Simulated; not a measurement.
# ZnAg: a two-dimensional strain map, part 2 of 3

Aim: for ZnAg, strain the cell in the xy plane and along z independently.

DFT PBEsol, scalar-relativistic, plane waves, PAW. The steps go on from the part before.

### Step 13. Point p = -0.030, q = 0.015

The input, input.yaml:

```yaml
crystal:
  lattice:
    - [3.06132, 0.0, 0.0]
    - [0.0, 3.06132, 0.0]
    - [0.0, 0.0, 3.20334]
  atoms:
    - { symbol: Zn, position: [0.5, 0.5, 0.5] }
    - { symbol: Ag, position: [0.0, 0.0, 0.0] }
basis:
  ecutwfc: 420
kpoints:
  mp_grid: { grid: [16, 16, 16] }
hamiltonian:
  xc: pbesol
scf:
  occupations: { method: gaussian, width: 0.15 }
output:
  forces: true
  stress: true
  eigenvalues: true
```

Launch:

```
dft run input.yaml --threads 1 --pin off --max-ram 2560MiB --backend cpu --events-out ev --progress --plain --runs-dir out
```

Log, cut to the lines that bear on the results:

```text
[...]
SCF converged after 6 iterations
Free energy (F): -10803.284385 eV
[...]
E sigma→0 (E₀):  -10803.281542 eV
Entropy (-TS):   -0.005687 eV (-2.844 meV/atom)
Fermi energy:    15.805013 eV
[...]
--- Forces (eV/Å), atoms counted from 1 ---
  atom   1  Zn     0.00000000    -0.00000000     0.00000000
  atom   2  Ag    -0.00000000     0.00000000     0.00000000
[...]
--- Stress (GPa, compression-positive) ---
        1.243781       0.000000       0.000000
        0.000000       1.243781       0.000000
        0.000000       0.000000       0.783587
  P = ⅓ Tr σ = 1.0904 GPa (10.904 kbar)
--- Band table (eV; the first three rows and the last of 405) ---
  k-point 0: bands = ["-76.9004", "-40.3860", "-40.3696", "-40.3696", "5.9234", "7.7064", "7.7181", "8.3804", "8.3804", "8.4555", "10.1270", "10.2683", "11.4057", "11.4057", "11.4613", "20.2823", "21.6552", "21.6552", "25.9860", "27.4778"]
[...]
```

Run time: 11 s. Hardware: 1 thread of Arm Neoverse V2, shared host; peak memory 0.47 GiB.

### Step 14. At p = -0.015, q = -0.030

input.yaml: that of step 13 with these lines changed.

```diff
@@ -2,5 +2,5 @@
   lattice:
-    - [3.06132, 0.0, 0.0]
-    - [0.0, 3.06132, 0.0]
-    - [0.0, 0.0, 3.20334]
+    - [3.10866, 0.0, 0.0]
+    - [0.0, 3.10866, 0.0]
+    - [0.0, 0.0, 3.06132]
   atoms:
```

Launch:

```
dft run input.yaml --threads 1 --pin off --max-ram 2560MiB --backend cpu --events-out ev --progress --plain --runs-dir out
```

Log, cut to the lines that bear on the results:

```text
Warning: RAYON_NUM_THREADS=1 ignored (pool sized by the plan → 1); use --threads N
[...]
Pseudopotentials: kind: paw
Pseudopotential: Zn, paw, valence charge 12, recommended cutoff 420 eV (normal), Zn.paw
Pseudopotential: Ag, paw, valence charge 19, recommended cutoff 420 eV (normal), Ag.paw
Functional definition: PBEsol
[...]
Crystal: 2 atoms, lattice volume = 29.584 Å³
[...]
--- Stress (GPa, compression-positive) ---
        2.887565      -0.000000      -0.000000
       -0.000000       2.887565      -0.000000
       -0.000000      -0.000000       2.933389
  P = ⅓ Tr σ = 2.9028 GPa (29.028 kbar)
--- Band table (eV; the first three rows and the last of 405) ---
  k-point 0: bands = ["-76.6433", "-40.1197", "-40.1197", "-40.1144", "6.1078", "7.9474", "7.9503", "8.6526", "8.6811", "8.6811", "10.4357", "10.4902", "11.6846", "11.7042", "11.7042", "21.3625", "21.3625", "21.8424", "27.0832", "27.4104"]
[...]
```

It took 11 s on 1 thread of Arm Neoverse V2, shared host; peak memory 0.47 GiB.

### Step 15. At p = -0.015, q = 0.000

input.yaml: that of step 14 with these lines changed.

```diff
@@ -4,3 +4,3 @@
     - [0.0, 3.10866, 0.0]
-    - [0.0, 0.0, 3.06132]
+    - [0.0, 0.0, 3.156]
   atoms:
```

Launch:

```
dft run input.yaml --threads 1 --pin off --max-ram 2560MiB --backend cpu --events-out ev --progress --plain --runs-dir out
```

Log, cut to the lines that bear on the results:

```text
[...]
SCF converged after 7 iterations
Free energy (F): -10803.285372 eV
[...]
E sigma→0 (E₀):  -10803.282026 eV
Entropy (-TS):   -0.006691 eV (-3.345 meV/atom)
Fermi energy:    15.454571 eV
[...]
--- Forces (eV/Å), atoms counted from 1 ---
  atom   1  Zn     0.00000000     0.00000000     0.00000000
  atom   2  Ag    -0.00000000     0.00000000     0.00000000
[...]
--- Stress (GPa, compression-positive) ---
       -0.763070       0.000000       0.000000
        0.000000      -0.763070       0.000000
        0.000000       0.000000      -0.787104
  P = ⅓ Tr σ = -0.7711 GPa (-7.711 kbar)
--- Band table (eV; the first three rows and the last of 405) ---
  k-point 0: bands = ["-77.1747", "-40.6537", "-40.6490", "-40.6490", "5.7291", "7.4593", "7.4619", "8.1093", "8.1093", "8.1340", "9.9105", "9.9587", "11.1186", "11.1186", "11.1372", "20.5205", "20.9778", "20.9778", "26.0294", "26.6949"]
[...]
```

It took 12 s on 1 thread of Arm Neoverse V2, shared host; peak memory 0.47 GiB.

### Step 16. At p = -0.015, q = 0.030

input.yaml: that of step 15 with these lines changed.

```diff
@@ -4,3 +4,3 @@
     - [0.0, 3.10866, 0.0]
-    - [0.0, 0.0, 3.156]
+    - [0.0, 0.0, 3.25068]
   atoms:
```

Launch:

```
dft run input.yaml --threads 1 --pin off --max-ram 2560MiB --backend cpu --events-out ev --progress --plain --runs-dir out
```

Log, cut to the lines that bear on the results:

```text
[...]
SCF converged after 7 iterations
Free energy (F): -10803.271713 eV
[...]
E sigma→0 (E₀):  -10803.268782 eV
Entropy (-TS):   -0.005861 eV (-2.931 meV/atom)
Fermi energy:    14.875726 eV
[...]
--- Forces (eV/Å), atoms counted from 1 ---
  atom   1  Zn     0.00000000     0.00000000     0.00000000
  atom   2  Ag    -0.00000000     0.00000000     0.00000000
[...]
--- Stress (GPa, compression-positive) ---
       -3.659726       0.000000       0.000000
        0.000000      -3.659726       0.000000
        0.000000       0.000000      -3.999023
  P = ⅓ Tr σ = -3.7728 GPa (-37.728 kbar)
--- Band table (eV; the first three rows and the last of 405) ---
  k-point 0: bands = ["-77.6735", "-41.1597", "-41.1454", "-41.1454", "5.3740", "6.9905", "6.9977", "7.5735", "7.5735", "7.6381", "9.3692", "9.4952", "10.5732", "10.5732", "10.6277", "19.3083", "20.6175", "20.6175", "24.6093", "26.1268"]
[...]
```

It took 13 s on 1 thread of Arm Neoverse V2, shared host; peak memory 0.47 GiB.

### Step 17. At p = 0.000, q = -0.015

input.yaml: that of step 16 with these lines changed.

```diff
@@ -2,5 +2,5 @@
   lattice:
-    - [3.10866, 0.0, 0.0]
-    - [0.0, 3.10866, 0.0]
-    - [0.0, 0.0, 3.25068]
+    - [3.156, 0.0, 0.0]
+    - [0.0, 3.156, 0.0]
+    - [0.0, 0.0, 3.10866]
   atoms:
@@ -20 +20,5 @@
   eigenvalues: true
+  write_density: true
+  write_potential: true
+  elf: true
+  volumetric_format: npy
```

Launch:

```
dft run input.yaml --threads 1 --pin off --max-ram 2560MiB --backend cpu --events-out ev --progress --plain --runs-dir out
```

Log:

```text
[... 32 lines left out ...]
SCF 1 converged in 7 iterations: F = -10803.280797 eV  dr2 = 5.47e-10
SCF converged after 7 iterations
Free energy (F): -10803.280797 eV
Harris-Foulkes:  -10803.280797 eV  (|F-HF|=2.73e-11)
Internal energy: -10803.274126 eV  (E = F + TS)
E sigma→0 (E₀):  -10803.277462 eV
Entropy (-TS):   -0.006671 eV (-3.335 meV/atom)
Fermi energy:    15.145747 eV
--- Per-component energies (eV) ---
  E_band       = -188.691445
  E_kinetic    = 658.306817
  E_local      = -3730.836704  (includes V_loc(G=0)·N_el)
  E_nonlocal   = 694.837541
  E_hartree    = 1640.103914
  E_xc         = -320.197921
  E_vxc        = -287.980970  (∫ρ·V_xc dr)
  E_paw        = -5622.945083  (= ΣΔE_a)
  E_vpaw       = -803.226010  (= ΣTr[D̂ρ^β])
  E_aug_tail   = -0.000103  (compensation charges beyond the density's cutoff)
  E_ewald      = -4123.662680
  E_core_change = 1.120094  (= ΣΔE_core)
  E_smearing   = -0.006671  (= −TS)
  E_closure    = -0.000000  (closes the sum)
  Σ components = -10803.280797   (vs F -10803.280797, Δ=0.00e0)
--- Forces (eV/Å), atoms counted from 1 ---
  atom   1  Zn     0.00000000     0.00000000     0.00000000
  atom   2  Ag     0.00000000     0.00000000     0.00000000
  max |Σ_I F_I| component: 3.16e-30 eV/Å
--- Stress (GPa, compression-positive) ---
       -2.377659       0.000000       0.000000
        0.000000      -2.377659       0.000000
        0.000000       0.000000      -2.383264
  P = ⅓ Tr σ = -2.3795 GPa (-23.795 kbar)
--- Band table (eV; the first three rows and the last of 405) ---
  k-point 0: bands = ["-77.4320", "-40.9100", "-40.9100", "-40.9055", "5.5462", "7.2207", "7.2222", "7.8315", "7.8559", "7.8559", "9.6551", "9.7039", "10.8349", "10.8541", "10.8541", "20.3347", "20.3347", "20.7922", "25.5560", "26.1782"]
  k-point 1: bands = ["-77.4320", "-40.9099", "-40.9099", "-40.9069", "5.6131", "7.2340", "7.2412", "7.8372", "7.8542", "7.8542", "9.6726", "9.6945", "10.8161", "10.8161", "10.8294", "20.2198", "20.4491", "20.4491", "25.6474", "26.1733"]
  k-point 2: bands = ["-77.4318", "-40.9108", "-40.9096", "-40.9096", "5.8113", "7.2727", "7.2955", "7.8494", "7.8494", "7.8535", "9.6668", "9.7235", "10.7104", "10.7104", "10.8136", "18.9752", "20.7838", "20.7838", "25.7394", "26.1591"]
  k-point 404: bands = ["-77.4272", "-40.9365", "-40.9343", "-40.9343", "7.5649", "7.5649", "7.5761", "8.1622", "8.1768", "8.8725", "8.8725", "8.9020", "11.2227", "11.2715", "16.8749", "19.2234", "19.2721", "19.2721", "19.8366", "19.9835"]
```

It took 17 s on 1 thread of Arm Neoverse V2, shared host; peak memory 0.46 GiB.

Density in a lattice plane of the grid's cell (edges 3.16 and 3.11 Å, at 0.000 of the third edge), which holds Ag.

Values in e/Å³, 12 rows by 12 columns:
```
16.40 12.63  6.18  1.63  0.47  0.22  0.17  0.22  0.47  1.63  6.18 12.63
 8.26  6.30  3.01  0.87  0.34  0.19  0.15  0.19  0.34  0.87  3.01  6.30
 2.28  1.73  0.90  0.41  0.23  0.17  0.15  0.17  0.23  0.41  0.90  1.73
 0.59  0.50  0.36  0.24  0.18  0.15  0.14  0.15  0.18  0.24  0.36  0.50
 0.24  0.23  0.20  0.17  0.15  0.14  0.13  0.14  0.15  0.17  0.20  0.23
 0.18  0.17  0.16  0.15  0.14  0.13  0.12  0.13  0.14  0.15  0.16  0.17
 0.24  0.23  0.20  0.17  0.15  0.14  0.13  0.14  0.15  0.17  0.20  0.23
 0.59  0.50  0.36  0.24  0.18  0.15  0.14  0.15  0.18  0.24  0.36  0.50
 2.28  1.73  0.90  0.41  0.23  0.17  0.15  0.17  0.23  0.41  0.90  1.73
 8.26  6.30  3.01  0.87  0.34  0.19  0.15  0.19  0.34  0.87  3.01  6.30
16.40 12.63  6.18  1.63  0.47  0.22  0.17  0.22  0.47  1.63  6.18 12.63
21.11 16.28  8.04  2.12  0.55  0.23  0.17  0.23  0.55  2.12  8.04 16.28
```
Columns run along the first of these edges and rows up along the second, over one cell in 12 and 12 even steps from the bottom left corner. Atoms in the plane (fractional): Ag at (0.00, 0.00).

ELF in the same plane.

Values, 12 rows by 12 columns:
```
0.78 0.70 0.56 0.39 0.23 0.19 0.19 0.19 0.23 0.39 0.56 0.70
0.61 0.56 0.45 0.30 0.20 0.20 0.22 0.20 0.20 0.30 0.45 0.56
0.44 0.39 0.30 0.21 0.20 0.23 0.25 0.23 0.20 0.21 0.30 0.39
0.25 0.23 0.20 0.20 0.23 0.25 0.27 0.25 0.23 0.20 0.20 0.23
0.18 0.19 0.20 0.23 0.25 0.26 0.27 0.26 0.25 0.23 0.20 0.19
0.18 0.19 0.22 0.25 0.27 0.27 0.26 0.27 0.27 0.25 0.22 0.19
0.18 0.19 0.20 0.23 0.25 0.26 0.27 0.26 0.25 0.23 0.20 0.19
0.25 0.23 0.20 0.20 0.23 0.25 0.27 0.25 0.23 0.20 0.20 0.23
0.44 0.39 0.30 0.21 0.20 0.23 0.25 0.23 0.20 0.21 0.30 0.39
0.61 0.56 0.45 0.30 0.20 0.20 0.22 0.20 0.20 0.30 0.45 0.56
0.78 0.70 0.56 0.39 0.23 0.19 0.19 0.19 0.23 0.39 0.56 0.70
0.87 0.77 0.61 0.43 0.24 0.18 0.18 0.18 0.24 0.43 0.61 0.77
```
Columns run along the first of these edges and rows up along the second, over one cell in 12 and 12 even steps from the bottom left corner. Atoms in the plane (fractional): Ag at (0.00, 0.00).

Both are smooth fields of the valence electrons: close to the nuclei they are not physical.

### Step 18. p = 0.000, q = 0.015

input.yaml: that of step 17 with these lines changed.

```diff
@@ -4,3 +4,3 @@
     - [0.0, 3.156, 0.0]
-    - [0.0, 0.0, 3.10866]
+    - [0.0, 0.0, 3.20334]
   atoms:
@@ -20,5 +20 @@
   eigenvalues: true
-  write_density: true
-  write_potential: true
-  elf: true
-  volumetric_format: npy
```

Launch:

```
dft run input.yaml --threads 1 --pin off --max-ram 2560MiB --backend cpu --events-out ev --progress --plain --runs-dir out
```

Log, cut to the lines that bear on the results:

```text
[...]
SCF converged after 7 iterations
Free energy (F): -10803.258220 eV
[...]
E sigma→0 (E₀):  -10803.254762 eV
Entropy (-TS):   -0.006916 eV (-3.458 meV/atom)
Fermi energy:    14.547775 eV
[...]
--- Forces (eV/Å), atoms counted from 1 ---
  atom   1  Zn     0.00000000     0.00000000     0.00000000
  atom   2  Ag    -0.00000000     0.00000000     0.00000000
[...]
--- Stress (GPa, compression-positive) ---
       -5.190451       0.000000       0.000000
        0.000000      -5.190451       0.000000
        0.000000       0.000000      -5.182135
  P = ⅓ Tr σ = -5.1877 GPa (-51.877 kbar)
--- Band table (eV; the first three rows and the last of 405) ---
  k-point 0: bands = ["-77.9309", "-41.4114", "-41.4073", "-41.4073", "5.1927", "6.7524", "6.7536", "7.3154", "7.3154", "7.3366", "9.1652", "9.2082", "10.3050", "10.3050", "10.3233", "19.5399", "19.9760", "19.9760", "24.5633", "25.4699"]
[...]
```

Wall time 13 s (1 thread of Arm Neoverse V2, shared host); peak memory 0.48 GiB.

### Step 19. At p = 0.015, q = -0.030

input.yaml: that of step 18 with these lines changed.

```diff
@@ -2,5 +2,5 @@
   lattice:
-    - [3.156, 0.0, 0.0]
-    - [0.0, 3.156, 0.0]
-    - [0.0, 0.0, 3.20334]
+    - [3.20334, 0.0, 0.0]
+    - [0.0, 3.20334, 0.0]
+    - [0.0, 0.0, 3.06132]
   atoms:
@@ -20 +20,5 @@
   eigenvalues: true
+  write_density: true
+  write_potential: true
+  elf: true
+  volumetric_format: npy
```

Launch:

```
dft run input.yaml --threads 1 --pin off --max-ram 2560MiB --backend cpu --events-out ev --progress --plain --runs-dir out
```

Log, cut to the lines that bear on the results:

```text
Warning: RAYON_NUM_THREADS=1 ignored (pool sized by the plan → 1); use --threads N
[...]
Pseudopotentials: kind: paw
Pseudopotential: Zn, paw, valence charge 12, recommended cutoff 420 eV (normal), Zn.paw
Pseudopotential: Ag, paw, valence charge 19, recommended cutoff 420 eV (normal), Ag.paw
Functional definition: PBEsol
[...]
Crystal: 2 atoms, lattice volume = 31.413 Å³
[...]
--- Stress (GPa, compression-positive) ---
       -3.830921       0.000000       0.000000
        0.000000      -3.830921       0.000000
        0.000000       0.000000      -3.576825
  P = ⅓ Tr σ = -3.7462 GPa (-37.462 kbar)
--- Band table (eV; the first three rows and the last of 405) ---
  k-point 0: bands = ["-77.6729", "-41.1542", "-41.1542", "-41.1402", "5.3741", "6.9932", "6.9945", "7.5465", "7.6191", "7.6191", "9.3582", "9.5061", "10.5521", "10.6123", "10.6123", "19.7240", "19.7240", "21.0982", "24.7728", "25.5752"]
[...]
```

It took 17 s on 1 thread of Arm Neoverse V2, shared host; peak memory 0.46 GiB.

Density in a lattice plane of the grid's cell (edges 3.20 and 3.06 Å, at 0.000 of the third edge), which holds Ag.

Ten even steps from ' ' (0.14 e/Å³) to '@' (21.11 e/Å³):
```
@@%%**++--..                          ..--++**%%
##**++--::..                          ..::--++**
====--::..                              ..::--==
::::....                                  ....::
..                                              
                                                
                                                
                                                
                                                
                                                
                                                
                                                
                                                
                                                
..                                              
::::....                                  ....::
====--::..                              ..::--==
##**++--::..                          ..::--++**
@@%%**++--..                          ..--++**%%
@@@@##++--::                          ::--++##@@
```
Columns run along the first of these edges and rows up along the second, over one cell in 24 and 20 even steps from the bottom left corner. Atoms in the plane (fractional): Ag at (0.00, 0.00).

ELF in the same plane.

Values, 12 rows by 12 columns:
```
0.78 0.70 0.56 0.38 0.22 0.18 0.19 0.18 0.22 0.38 0.56 0.70
0.62 0.57 0.45 0.30 0.20 0.20 0.21 0.20 0.20 0.30 0.45 0.57
0.45 0.40 0.30 0.21 0.20 0.22 0.24 0.22 0.20 0.21 0.30 0.40
0.26 0.24 0.21 0.20 0.23 0.25 0.26 0.25 0.23 0.20 0.21 0.24
0.18 0.19 0.20 0.23 0.25 0.26 0.26 0.26 0.25 0.23 0.20 0.19
0.18 0.19 0.22 0.24 0.26 0.26 0.26 0.26 0.26 0.24 0.22 0.19
0.18 0.19 0.20 0.23 0.25 0.26 0.26 0.26 0.25 0.23 0.20 0.19
0.26 0.24 0.21 0.20 0.23 0.25 0.26 0.25 0.23 0.20 0.21 0.24
0.45 0.40 0.30 0.21 0.20 0.22 0.24 0.22 0.20 0.21 0.30 0.40
0.62 0.57 0.45 0.30 0.20 0.20 0.21 0.20 0.20 0.30 0.45 0.57
0.78 0.70 0.56 0.38 0.22 0.18 0.19 0.18 0.22 0.38 0.56 0.70
0.87 0.77 0.60 0.42 0.23 0.17 0.18 0.17 0.23 0.42 0.60 0.77
```
Columns run along the first of these edges and rows up along the second, over one cell in 12 and 12 even steps from the bottom left corner. Atoms in the plane (fractional): Ag at (0.00, 0.00).

Both are smooth fields of the valence electrons: close to the nuclei they are not physical.

(Continued in part 3 of 3.)
